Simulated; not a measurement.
ScCo:

```
Co Sc
1.0
     3.14500    0.00000    0.00000
     0.00000    3.14500    0.00000
     0.00000    0.00000    3.14500
Co Sc
1 1
Cartesian
  0.0000 0.0000 0.0000
  1.5725 1.5725 1.5725
```

```yaml
Program: an electronic-structure code
Task: phonons
Functional: PBEsol
Dispersion: D3(BJ)+ATM
Potentials_or_basis: PseudoDojo PBEsol
Cutoff: 1306 eV
Density_cutoff: 5225 eV
k_mesh: 6 × 6 × 6
Occupations: fermi-dirac, width 0.05 eV
Spin: collinear spin, random start
Starting_moments: "[1.79, 0.0] μB"
Hubbard_terms: Co d U_eff = 1.0 eV
Driver: chain
q_mesh: 2 × 2 × 2
Path: "[[\"G\", \"X\", \"M\", \"G\", \"R\", \"X\"], [\"M\", \"R\"]]"
Points_for_each_segment_of_the_path: 8
Hubbard_projectors: ortho-atomic (the default)
Double_counting: fll (the default)
```

Is this structure dynamically stable at this level, and how far does the spectrum reach?

Yes, as far as this q mesh shows: no mode on the path is imaginary. The highest frequency is 270 cm⁻¹.

A q mesh this small can miss soft modes between its points.

Caveat: the q mesh is small, so phonon branches between its points and thermal values are rough; the U is typed as a test and isn't derived for this compound.

Run time: the run behind this needed 2.3 min of wall time on 2 threads of Arm Neoverse V2. The host was shared, so the time is rough. The program was a development build.
